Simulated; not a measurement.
# Cs2ScTlBr6: a frozen normal mode, part 2 of 3

The task, for Cs2ScTlBr6: freeze in mode 27 at growing amplitude.

DFT PBEsol, scalar-relativistic, plane waves, PAW. Earlier steps stand in the parts before.

### 8 A run with other settings

Contents of input.yaml:

```yaml
crystal:
  lattice:
    - [0.0, 5.7262418863, 5.7262418863]
    - [5.7262418863, 0.0, 5.7262418863]
    - [5.7262418863, 5.7262418863, 0.0]
  atoms:
    - { symbol: CSx, position: [0.75, 0.75, 0.75] }
    - { symbol: Cs, position: [0.25, 0.25, 0.25] }
    - { symbol: Sc, position: [0.0, 0.0, 0.0] }
    - { symbol: Tl, position: [0.5, 0.5, 0.5] }
    - { symbol: Br, position: [0.776171753, 0.223828247, 0.223828247] }
    - { symbol: Br, position: [0.223828247, 0.223828247, 0.776171753] }
    - { symbol: Br, position: [0.223828247, 0.776171753, 0.776171753] }
    - { symbol: Br, position: [0.223828247, 0.776171753, 0.223828247] }
    - { symbol: Br, position: [0.776171753, 0.223828247, 0.776171753] }
    - { symbol: Br, position: [0.776171753, 0.776171753, 0.223828247] }
basis:
  ecutwfc: 420
kpoints:
  mp_grid: { grid: [4, 4, 4] }
hamiltonian:
  xc: pbesol
scf:
  occupations: { method: gaussian, width: 0.05 }
  max_iter: 100
output:
  forces: true
  eigenvalues: true
  stress: true
```

Started as:

```sh
> dft run input.yaml --threads 2 --pin off --max-ram 5120MiB --backend cpu --events-out ev --progress --plain --runs-dir out
```

Log:

```text
Error: YAML parse error: error: line 7 column 17: `CSx` is not an element symbol (H … Og, case-exact)
 --> <input>:7:17
  |
5 |     - [5.7262418863, 5.7262418863, 0.0]
6 |   atoms:
7 |     - { symbol: CSx, position: [0.75, 0.75, 0.75] }
  |                 ^ `CSx` is not an element symbol (H … Og, case-exact)
8 |     - { symbol: Cs, position: [0.25, 0.25, 0.25] }
9 |     - { symbol: Sc, position: [0.0, 0.0, 0.0] }
  |
```

Run time: 0.02 s. Hardware: 2 threads of Arm Neoverse V1, shared host; peak memory 0.02 GiB.

### 9 Diagnosis

The program refused the input before any cycle. Its message: «line 7 column 17: `CSx` is not an element symbol (H … Og, case-exact)»

An atom's symbol is no element symbol as the program reads them.

What to do: mend the symbol.

### 10 x = 0.030 Å

Contents of input.yaml:

```yaml
crystal:
  lattice:
    - [0.0, 5.7262418863, 5.7262418863]
    - [5.7262418863, 0.0, 5.7262418863]
    - [5.7262418863, 5.7262418863, 0.0]
  atoms:
    - { symbol: Cs, position: [0.75, 0.75, 0.75] }
    - { symbol: Cs, position: [0.25, 0.25, 0.25] }
    - { symbol: Sc, position: [0.0, 0.0, 0.0] }
    - { symbol: Tl, position: [0.5, 0.5, 0.5] }
    - { symbol: Br, position: [0.7683131957, 0.2316868043, 0.2316868043] }
    - { symbol: Br, position: [0.2316868043, 0.2316868043, 0.7683131957] }
    - { symbol: Br, position: [0.2316868043, 0.7683131957, 0.7683131957] }
    - { symbol: Br, position: [0.2316868043, 0.7683131957, 0.2316868043] }
    - { symbol: Br, position: [0.7683131957, 0.2316868043, 0.7683131957] }
    - { symbol: Br, position: [0.7683131957, 0.7683131957, 0.2316868043] }
basis:
  ecutwfc: 420
kpoints:
  mp_grid: { grid: [4, 4, 4] }
hamiltonian:
  xc: pbesol
scf:
  occupations: { method: gaussian, width: 0.05 }
output:
  forces: true
  stress: true
  eigenvalues: true
  write_density: true
  write_potential: true
  elf: true
  volumetric_format: npy
```

Started as:

```sh
> dft run input.yaml --threads 2 --pin off --max-ram 5120MiB --backend cpu --events-out ev --progress --plain --runs-dir out
```

Log, cut to the lines that bear on the results:

```text
Warning: RAYON_NUM_THREADS=2 ignored (pool sized by the plan → 2); use --threads N
[...]
Pseudopotentials: kind: paw
Pseudopotential: Cs, paw, valence charge 9, recommended cutoff 420 eV (normal), Cs.paw
Pseudopotential: Sc, paw, valence charge 11, recommended cutoff 420 eV (normal), Sc.paw
Pseudopotential: Tl, paw, valence charge 13, recommended cutoff 420 eV (normal), Tl.paw
[...]
  atom   5  Br    -0.27785017    -0.00000000     0.00000000
  atom   6  Br     0.00000000     0.00000000    -0.27785017
  atom   7  Br     0.27785017     0.00000000     0.00000000
  atom   8  Br     0.00000000    -0.27785017     0.00000000
[...]
--- Stress (GPa, compression-positive) ---
       -0.300902      -0.000000       0.000000
       -0.000000      -0.300902      -0.000000
        0.000000       0.000000      -0.300902
  P = ⅓ Tr σ = -0.3009 GPa (-3.009 kbar)
--- Band table (eV; the first three rows and the last of 8) ---
[...]
```

Wall time 8.4 s (2 threads of Arm Neoverse V1, shared host); peak memory 0.75 GiB.

Axes a, b and c in the maps are those of this run's conventional cell (a, b, c = 11.452, 11.452, 11.452 Å).

Density in a lattice plane of the grid's cell (edges 11.45 and 11.45 Å, at 0.000 of the third edge), which holds Sc and Tl and Br.

Ten even steps from '0' (0.01 e/Å³) to '9' (8.35 e/Å³):
```
410001100002320000110001
000000000000000000000000
000000000000000000000000
010000000000100000000001
010000000001010000000001
100000000001010000000000
000000000000000000000000
000000000000000000000000
320000110001410001100002
951001001005850010010015
320000110001410001100002
000000000000000000000000
000000000000000000000000
100000000001010000000000
010000000001010000000001
010000000000100000000001
000000000000000000000000
000000000000000000000000
410001100002320000110001
850010010015951001001005
```
Columns run along the first of these edges and rows up along the second, over one cell in 24 and 20 even steps from the bottom left corner. Atoms in the plane (fractional): Sc at (0.00, 0.00), Sc at (0.50, 0.50), Tl at (0.00, 0.50), Tl at (0.50, 0.00), Br at (0.23, 0.00), Br at (0.73, 0.50), Br at (0.00, 0.23), Br at (0.50, 0.73), Br at (0.27, 0.50), Br at (0.77, 0.00), Br at (0.00, 0.77), Br at (0.50, 0.27).

ELF in the same plane.

Values, 12 rows by 12 columns:
```
0.29 0.06 0.75 0.88 0.40 0.28 0.41 0.28 0.40 0.88 0.75 0.06
0.81 0.75 0.04 0.20 0.02 0.40 0.63 0.40 0.02 0.20 0.04 0.75
0.01 0.88 0.20 0.00 0.20 0.88 0.01 0.88 0.20 0.00 0.20 0.88
0.63 0.40 0.02 0.20 0.04 0.75 0.81 0.75 0.04 0.20 0.02 0.40
0.41 0.28 0.40 0.88 0.75 0.06 0.29 0.06 0.75 0.88 0.40 0.28
0.13 0.41 0.63 0.01 0.81 0.29 0.00 0.29 0.81 0.01 0.63 0.41
0.41 0.28 0.40 0.88 0.75 0.06 0.29 0.06 0.75 0.88 0.40 0.28
0.63 0.40 0.02 0.20 0.04 0.75 0.81 0.75 0.04 0.20 0.02 0.40
0.01 0.88 0.20 0.00 0.20 0.88 0.01 0.88 0.20 0.00 0.20 0.88
0.81 0.75 0.04 0.20 0.02 0.40 0.63 0.40 0.02 0.20 0.04 0.75
0.29 0.06 0.75 0.88 0.40 0.28 0.41 0.28 0.40 0.88 0.75 0.06
0.00 0.29 0.81 0.01 0.63 0.41 0.13 0.41 0.63 0.01 0.81 0.29
```
Columns run along the first of these edges and rows up along the second, over one cell in 12 and 12 even steps from the bottom left corner. Atoms in the plane (fractional): Sc at (0.00, 0.00), Sc at (0.50, 0.50), Tl at (0.00, 0.50), Tl at (0.50, 0.00), Br at (0.23, 0.00), Br at (0.73, 0.50), Br at (0.00, 0.23), Br at (0.50, 0.73), Br at (0.27, 0.50), Br at (0.77, 0.00), Br at (0.00, 0.77), Br at (0.50, 0.27).

Both are smooth fields of the valence electrons: close to the nuclei they are not physical.

The highest ELF values outside the cores: 0.90 in the shell around Br, 0.9 Å from Br.

### 11 Changing settings: scf.algorithm density_mixing, mixing.algorithm msr1, mixing.beta 0.9, mixing.ndim 4

input.yaml: that of step 10 with these lines changed.

```diff
@@ -24,9 +24,7 @@
   occupations: { method: gaussian, width: 0.05 }
+  algorithm: density_mixing
+  mixing: { algorithm: msr1, beta: 0.9, ndim: 4 }
 output:
   forces: true
+  eigenvalues: true
   stress: true
-  eigenvalues: true
-  write_density: true
-  write_potential: true
-  elf: true
-  volumetric_format: npy
```

Started as:

```sh
> dft run input.yaml --threads 2 --pin off --max-ram 5120MiB --backend cpu --events-out ev --progress --plain --runs-dir out
```

Log, cut to the lines that bear on the results:

```text
Warning: RAYON_NUM_THREADS=2 ignored (pool sized by the plan → 2); use --threads N
[...]
Pseudopotentials: kind: paw
Pseudopotential: Cs, paw, valence charge 9, recommended cutoff 420 eV (normal), Cs.paw
Pseudopotential: Sc, paw, valence charge 11, recommended cutoff 420 eV (normal), Sc.paw
Pseudopotential: Tl, paw, valence charge 13, recommended cutoff 420 eV (normal), Tl.paw
[...]
  atom   5  Br    -0.27786048     0.00000000     0.00000000
  atom   6  Br     0.00000000    -0.00000000    -0.27786048
  atom   7  Br     0.27786048     0.00000000    -0.00000000
  atom   8  Br    -0.00000000    -0.27786048     0.00000000
[...]
--- Stress (GPa, compression-positive) ---
       -0.300923       0.000000      -0.000000
        0.000000      -0.300923       0.000000
       -0.000000       0.000000      -0.300923
  P = ⅓ Tr σ = -0.3009 GPa (-3.009 kbar)
--- Band table (eV; the first three rows and the last of 8) ---
[...]
```

Run time: 6.7 s. Hardware: 2 threads of Arm Neoverse V1, shared host; peak memory 0.76 GiB.

| run | ending | energy change | pressure (GPa) | gap (eV) | force (eV/Å) | cycles | time |
| --- | --- | --- | --- | --- | --- | --- | --- |
| step 10 | converged | 0 | -0.3 | 2.65 | 0.28 | 7 | 8.4 s |
| variant | converged | 0.0 meV/atom | -0.3 | 2.65 | 0.28 | 7 | 6.7 s |

Energy and cycle count are those of the reference, so the change (solver and mixing) left the result and the number of cycles as they were.

### 12 x = 0.120 Å

Contents of input.yaml:

```yaml
crystal:
  lattice:
    - [0.0, 5.7262418863, 5.7262418863]
    - [5.7262418863, 0.0, 5.7262418863]
    - [5.7262418863, 5.7262418863, 0.0]
  atoms:
    - { symbol: Cs, position: [0.75, 0.75, 0.75] }
    - { symbol: Cs, position: [0.25, 0.25, 0.25] }
    - { symbol: Sc, position: [0.0, 0.0, 0.0] }
    - { symbol: Tl, position: [0.5, 0.5, 0.5] }
    - { symbol: Br, position: [0.7604546384, 0.2395453616, 0.2395453616] }
    - { symbol: Br, position: [0.2395453616, 0.2395453616, 0.7604546384] }
    - { symbol: Br, position: [0.2395453616, 0.7604546384, 0.7604546384] }
    - { symbol: Br, position: [0.2395453616, 0.7604546384, 0.2395453616] }
    - { symbol: Br, position: [0.7604546384, 0.2395453616, 0.7604546384] }
    - { symbol: Br, position: [0.7604546384, 0.7604546384, 0.2395453616] }
basis:
  ecutwfc: 420
kpoints:
  mp_grid: { grid: [4, 4, 4] }
hamiltonian:
  xc: pbesol
scf:
  occupations: { method: gaussian, width: 0.05 }
output:
  forces: true
  stress: true
  eigenvalues: true
```

Started as:

```sh
> dft run input.yaml --threads 2 --pin off --max-ram 5120MiB --backend cpu --events-out ev --progress --plain --runs-dir out
```

Log, cut to the lines that bear on the results:

```text
[...]
SCF converged after 7 iterations
Free energy (F): -41013.071147 eV
[...]
E sigma→0 (E₀):  -41013.071147 eV
Fermi energy:    4.315689 eV
[...]
--- Forces (eV/Å), atoms counted from 1 ---
  atom   1  Cs     0.00000000    -0.00000000     0.00000000
  atom   2  Cs     0.00000000     0.00000000     0.00000000
  atom   3  Sc     0.00000000     0.00000000    -0.00000000
  atom   4  Tl     0.00000000    -0.00000000     0.00000000
  atom   5  Br    -1.00439514    -0.00000000    -0.00000000
  atom   6  Br    -0.00000000     0.00000000    -1.00439514
  atom   7  Br     1.00439514     0.00000000    -0.00000000
  atom   8  Br     0.00000000    -1.00439514     0.00000000
[...]
--- Stress (GPa, compression-positive) ---
       -0.873082      -0.000000       0.000000
       -0.000000      -0.873082       0.000000
        0.000000       0.000000      -0.873082
  P = ⅓ Tr σ = -0.8731 GPa (-8.731 kbar)
--- Band table (eV; the first three rows and the last of 8) ---
[...]
```

Run time: 6.3 s. Hardware: 2 threads of Arm Neoverse V1, shared host; peak memory 0.76 GiB.

### 13 Changed: preconditioner none, chi_scale 0.3, dr2_threshold 1.0e-05

input.yaml: that of step 12 with these lines changed.

```diff
@@ -24,5 +24,8 @@
   occupations: { method: gaussian, width: 0.05 }
+  mixing: { preconditioner: none }
+  initial_density: { chi_scale: 0.3 }
+  convergence: { dr2_threshold: 1.0e-05 }
 output:
   forces: true
+  eigenvalues: true
   stress: true
-  eigenvalues: true
```

Started as:

```sh
> dft run input.yaml --threads 2 --pin off --max-ram 5120MiB --backend cpu --events-out ev --progress --plain --runs-dir out
```

Log, cut to the lines that bear on the results:

```text
Warning: scf.convergence.dr2_threshold = 1e-5 eV is looser than this run's default, which is 1e-7 eV or tighter. The error in the forces grows as the threshold's square root, so leave the key out unless less accurate forces are enough
Warning: output.stress: scf.convergence.dr2_threshold = 1e-5 eV is looser than the 1e-9 eV advised for a printed stress (1e-10 eV for each atom of the cell: 10). What an SCF threshold leaves in a stress goes as its square root, and in the free energy as the threshold itself, and one [...]
Warning: RAYON_NUM_THREADS=2 ignored (pool sized by the plan → 2); use --threads N
[...]
Pseudopotentials: kind: paw
[...]
Fermi energy:    4.315910 eV
[...]
--- Forces (eV/Å), atoms counted from 1 ---
  atom   1  Cs     0.00000000     0.00000000     0.00000000
  atom   2  Cs     0.00000000    -0.00000000     0.00000000
  atom   3  Sc     0.00000000     0.00000000    -0.00000000
  atom   4  Tl     0.00000000     0.00000000     0.00000000
  atom   5  Br    -1.00462818    -0.00000000    -0.00000000
  atom   6  Br    -0.00000000     0.00000000    -1.00462818
  atom   7  Br     1.00462818     0.00000000     0.00000000
  atom   8  Br     0.00000000    -1.00462818     0.00000000
[...]
--- Stress (GPa, compression-positive) ---
       -0.873130       0.000000       0.000000
        0.000000      -0.873130      -0.000000
        0.000000      -0.000000      -0.873130
  P = ⅓ Tr σ = -0.8731 GPa (-8.731 kbar)
--- Band table (eV; the first three rows and the last of 8) ---
[...]
```

Run time: 14 s. Hardware: 2 threads of Arm Neoverse V1, shared host; peak memory 0.75 GiB.

| run | ending | energy change | pressure (GPa) | gap (eV) | force (eV/Å) | cycles | time |
| --- | --- | --- | --- | --- | --- | --- | --- |
| step 12 | converged | 0 | -0.9 | 2.10 | 1.00 | 7 | 6.3 s |
| variant | converged | 0.0 meV/atom | -0.9 | 2.10 | 1.00 | 12 | 14 s |

Same state: the changed mixing, start and convergence setting leaves the energy within 0.5 meV/atom. Cost: 12 SCF cycles against 7, 14 s against 6.3 s.

### 14 Point x = -0.090 Å

Contents of input.yaml:

```yaml
crystal:
  lattice:
    - [0.0, 5.7262418863, 5.7262418863]
    - [5.7262418863, 0.0, 5.7262418863]
    - [5.7262418863, 5.7262418863, 0.0]
  atoms:
    - { symbol: Cs, position: [0.75, 0.75, 0.75] }
    - { symbol: Cs, position: [0.25, 0.25, 0.25] }
    - { symbol: Sc, position: [0.0, 0.0, 0.0] }
    - { symbol: Tl, position: [0.5, 0.5, 0.5] }
    - { symbol: Br, position: [0.7787912721, 0.2212087279, 0.2212087279] }
    - { symbol: Br, position: [0.2212087279, 0.2212087279, 0.7787912721] }
    - { symbol: Br, position: [0.2212087279, 0.7787912721, 0.7787912721] }
    - { symbol: Br, position: [0.2212087279, 0.7787912721, 0.2212087279] }
    - { symbol: Br, position: [0.7787912721, 0.2212087279, 0.7787912721] }
    - { symbol: Br, position: [0.7787912721, 0.7787912721, 0.2212087279] }
basis:
  ecutwfc: 420
kpoints:
  mp_grid: { grid: [4, 4, 4] }
hamiltonian:
  xc: pbesol
scf:
  occupations: { method: gaussian, width: 0.05 }
output:
  forces: true
  stress: true
  eigenvalues: true
```

Started as:

```sh
> dft run input.yaml --threads 2 --pin off --max-ram 5120MiB --backend cpu --events-out ev --progress --plain --runs-dir out
```

Log, cut to the lines that bear on the results:

```text
[...]
SCF converged after 7 iterations
Free energy (F): -41013.199280 eV
[...]
E sigma→0 (E₀):  -41013.199280 eV
Fermi energy:    4.306169 eV
[...]
--- Forces (eV/Å), atoms counted from 1 ---
  atom   1  Cs     0.00000000    -0.00000000     0.00000000
  atom   2  Cs     0.00000000     0.00000000     0.00000000
  atom   3  Sc     0.00000000    -0.00000000     0.00000000
  atom   4  Tl     0.00000000    -0.00000000    -0.00000000
  atom   5  Br     0.96435925    -0.00000000     0.00000000
  atom   6  Br     0.00000000    -0.00000000     0.96435925
  atom   7  Br    -0.96435925     0.00000000     0.00000000
  atom   8  Br     0.00000000     0.96435925     0.00000000
[...]
--- Stress (GPa, compression-positive) ---
        1.261645      -0.000000       0.000000
        0.000000       1.261645       0.000000
       -0.000000       0.000000       1.261645
  P = ⅓ Tr σ = 1.2616 GPa (12.616 kbar)
--- Band table (eV; the first three rows and the last of 8) ---
[...]
```

Run time: 6.3 s. Hardware: 2 threads of Arm Neoverse V1, shared host; peak memory 0.76 GiB.

### 15 At x = 0.060 Å

Contents of input.yaml:

```yaml
crystal:
  lattice:
    - [0.0, 5.7262418863, 5.7262418863]
    - [5.7262418863, 0.0, 5.7262418863]
    - [5.7262418863, 5.7262418863, 0.0]
  atoms:
    - { symbol: Cs, position: [0.75, 0.75, 0.75] }
    - { symbol: Cs, position: [0.25, 0.25, 0.25] }
    - { symbol: Sc, position: [0.0, 0.0, 0.0] }
    - { symbol: Tl, position: [0.5, 0.5, 0.5] }
    - { symbol: Br, position: [0.7656936766, 0.2343063234, 0.2343063234] }
    - { symbol: Br, position: [0.2343063234, 0.2343063234, 0.7656936766] }
    - { symbol: Br, position: [0.2343063234, 0.7656936766, 0.7656936766] }
    - { symbol: Br, position: [0.2343063234, 0.7656936766, 0.2343063234] }
    - { symbol: Br, position: [0.7656936766, 0.2343063234, 0.7656936766] }
    - { symbol: Br, position: [0.7656936766, 0.7656936766, 0.2343063234] }
basis:
  ecutwfc: 420
kpoints:
  mp_grid: { grid: [4, 4, 4] }
hamiltonian:
  xc: pbesol
scf:
  occupations: { method: gaussian, width: 0.05 }
output:
  forces: true
  stress: true
  eigenvalues: true
  write_density: true
  write_potential: true
  elf: true
  volumetric_format: npy
```

Started as:

```sh
> dft run input.yaml --threads 2 --pin off --max-ram 5120MiB --backend cpu --events-out ev --progress --plain --runs-dir out
```

Log, cut to the lines that bear on the results:

```text
Warning: RAYON_NUM_THREADS=2 ignored (pool sized by the plan → 2); use --threads N
[...]
Pseudopotentials: kind: paw
Pseudopotential: Cs, paw, valence charge 9, recommended cutoff 420 eV (normal), Cs.paw
Pseudopotential: Sc, paw, valence charge 11, recommended cutoff 420 eV (normal), Sc.paw
Pseudopotential: Tl, paw, valence charge 13, recommended cutoff 420 eV (normal), Tl.paw
[...]
  atom   5  Br    -0.53557770    -0.00000000     0.00000000
  atom   6  Br    -0.00000000     0.00000000    -0.53557770
  atom   7  Br     0.53557770     0.00000000    -0.00000000
  atom   8  Br     0.00000000    -0.53557770    -0.00000000
[...]
--- Stress (GPa, compression-positive) ---
       -0.544865       0.000000       0.000000
        0.000000      -0.544865       0.000000
       -0.000000       0.000000      -0.544865
  P = ⅓ Tr σ = -0.5449 GPa (-5.449 kbar)
--- Band table (eV; the first three rows and the last of 8) ---
[...]
```

Run time: 8.6 s. Hardware: 2 threads of Arm Neoverse V1, shared host; peak memory 0.75 GiB.

The maps below are laid out on this run's own conventional cell (a, b, c = 11.452, 11.452, 11.452 Å).

Density in a lattice plane of the grid's cell (edges 11.45 and 11.45 Å, at 0.000 of the third edge), which holds Sc and Tl and Br.

Ten even steps from ' ' (0.01 e/Å³) to '@' (8.35 e/Å³):
```
==..      ....        ::--::        ....      ..
                                                
                                                
  ..                    ..                    ..
  ..                  ..  ..                  ..
..                    ..  ..                    
                                                
                                                
--::        ....      ..==..      ....        ::
@@++..    ..    ..    ++%%++    ..    ..    ..++
--::        ....      ..==..      ....        ::
                                                
                                                
..                    ..  ..                    
  ..                  ..  ..                  ..
  ..                    ..                    ..
                                                
                                                
==..      ....        ::--::        ....      ..
%%++    ..    ..    ..++@@++..    ..    ..    ++
```
Columns run along the first of these edges and rows up along the second, over one cell in 24 and 20 even steps from the bottom left corner. Atoms in the plane (fractional): Sc at (0.00, 0.00), Sc at (0.50, 0.50), Tl at (0.00, 0.50), Tl at (0.50, 0.00), Br at (0.23, 0.00), Br at (0.73, 0.50), Br at (0.00, 0.23), Br at (0.50, 0.73), Br at (0.27, 0.50), Br at (0.77, 0.00), Br at (0.00, 0.77), Br at (0.50, 0.27).

ELF in the same plane.

Values, 12 rows by 12 columns:
```
0.29 0.05 0.74 0.88 0.43 0.27 0.41 0.27 0.43 0.88 0.74 0.06
0.83 0.74 0.04 0.20 0.02 0.43 0.66 0.43 0.02 0.20 0.04 0.74
0.02 0.88 0.20 0.00 0.20 0.88 0.02 0.88 0.20 0.00 0.20 0.88
0.66 0.43 0.02 0.20 0.04 0.74 0.83 0.74 0.04 0.20 0.02 0.43
0.41 0.27 0.43 0.88 0.74 0.05 0.29 0.06 0.74 0.88 0.43 0.27
0.12 0.41 0.66 0.02 0.83 0.29 0.00 0.29 0.83 0.02 0.66 0.41
0.41 0.27 0.43 0.88 0.74 0.06 0.29 0.05 0.74 0.88 0.43 0.27
0.66 0.43 0.02 0.20 0.04 0.74 0.83 0.74 0.04 0.20 0.02 0.43
0.02 0.88 0.20 0.00 0.20 0.88 0.02 0.88 0.20 0.00 0.20 0.88
0.83 0.74 0.04 0.20 0.02 0.43 0.66 0.43 0.02 0.20 0.04 0.74
0.29 0.06 0.74 0.88 0.43 0.27 0.41 0.27 0.43 0.88 0.74 0.05
0.00 0.29 0.83 0.02 0.66 0.41 0.12 0.41 0.66 0.02 0.83 0.29
```
Columns run along the first of these edges and rows up along the second, over one cell in 12 and 12 even steps from the bottom left corner. Atoms in the plane (fractional): Sc at (0.00, 0.00), Sc at (0.50, 0.50), Tl at (0.00, 0.50), Tl at (0.50, 0.00), Br at (0.23, 0.00), Br at (0.73, 0.50), Br at (0.00, 0.23), Br at (0.50, 0.73), Br at (0.27, 0.50), Br at (0.77, 0.00), Br at (0.00, 0.77), Br at (0.50, 0.27).

Both are smooth fields of the valence electrons: close to the nuclei they are not physical.

Maxima of ELF outside the ion cores: 0.90 in the shell around Br, 0.9 Å from Br.

(Part 2 of 3 ends here.)
